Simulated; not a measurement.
## BaTiO3, space group R3m: a scan of the Hubbard U, step by step

Program: the DFT code, driven from Python.

The script reads `POSCAR`:
```text
BaTiO3
1.0
   2.82736661    1.63238087    2.31839349
  -2.82736661    1.63238087    2.31839349
   0.00000000   -3.26476174    2.31839349
Ba Ti O
1 1 3
Direct
   0.00000000    0.00000000    0.00000000
   0.48450000    0.48450000    0.48450000
   0.50860000    0.50860000    0.01750000
   0.01750000    0.50860000    0.50860000
   0.50860000    0.01750000    0.50860000
```

Typed at the interpreter:
```pycon
>>> import warnings
>>> import dft as az
>>> from ase.io import read
>>> import numpy as np
>>> from tabulate import tabulate
>>> def count_gap(report):
...     # lowest empty less highest filled band, counting bands; zero where they overlap
...     return max(report.get('gap_by_band_count_ev') or 0.0, 0.0)
...
>>> warnings.simplefilter('ignore', az.DeckWarning)
>>> atoms = read('POSCAR', format='vasp')
>>> system = az.Crystal.from_ase(atoms)
>>> system.resolved().sites[-1]
Site(symbol='O', position=(0.5086, 0.017499999999999974, 0.5086), moment=None, axis=None, held=None, saved=None)
>>> calculation = (
...     system.calculation()
...     .kpoints(6, 6, 6)  # the mesh must be finer for metals
...     .functional('LDA')
...     .occupations('Fixed')  # no smearing
...     .basis(31 * az.Ry)
...     .band_table()  # levels at the mesh points
... )
>>> rows = []
>>> for u in [2.0, 4.0, 6.0, 8.0]:
...     summary = calculation.hubbard('Ti', 'd', u_eff=u).run().report
...     shell = summary['hubbard']['n_scf']
...     rows.append((u, count_gap(summary), sum(shell) / len(shell), summary['n_iterations']))
...
>>> print(tabulate(rows, headers=['U_eff eV', 'gap by band count eV', 'Ti d occupation (projector)', 'iterations'], floatfmt='.4f', tablefmt='plain'))
  U_eff eV    gap by band count eV    Ti d occupation (projector)    iterations
    2.0000                  2.5241                         2.3467             8
    4.0000                  2.7289                         2.2585             8
    6.0000                  2.9753                         2.1653             8
    8.0000                  3.2747                         2.0674             9
>>> print('eigenvalues of the first occupation matrix at the last U, by spin:')
eigenvalues of the first occupation matrix at the last U, by spin:
>>> for channel in summary['hubbard']['n_eig'][0]:
...     print('  ', ' '.join(f'{n:.3f}' for n in channel))
...
   0.150 0.155 0.155 0.287 0.287
```

From U = 2 to 8 eV the gap on the mesh goes from 2.52 eV to 3.27 eV.

What to keep in mind:
- Spin is left out of this run.
- Semilocal gaps usually lie well under measured ones.
- The Fermi level of a run with fixed occupations marks the highest occupied state on its mesh, not mid-gap.
- The structure is a deposited one; some such entries were measured under pressure or heat, so a shift against it needn't be the functional's error alone.
- Levels are Kohn-Sham eigenvalues on this mesh, without spin-orbit coupling.
- Shell occupations and the effect of U depend on the projectors; a run with no .spin step is spin-unpolarised, and each U may end in a state that isn't the lowest.
- Processor time in the engine: 21 s on 1 thread of Intel(R) Xeon(R) Processor @ 2.30GHz (shared host), peak memory 0.63 GiB.
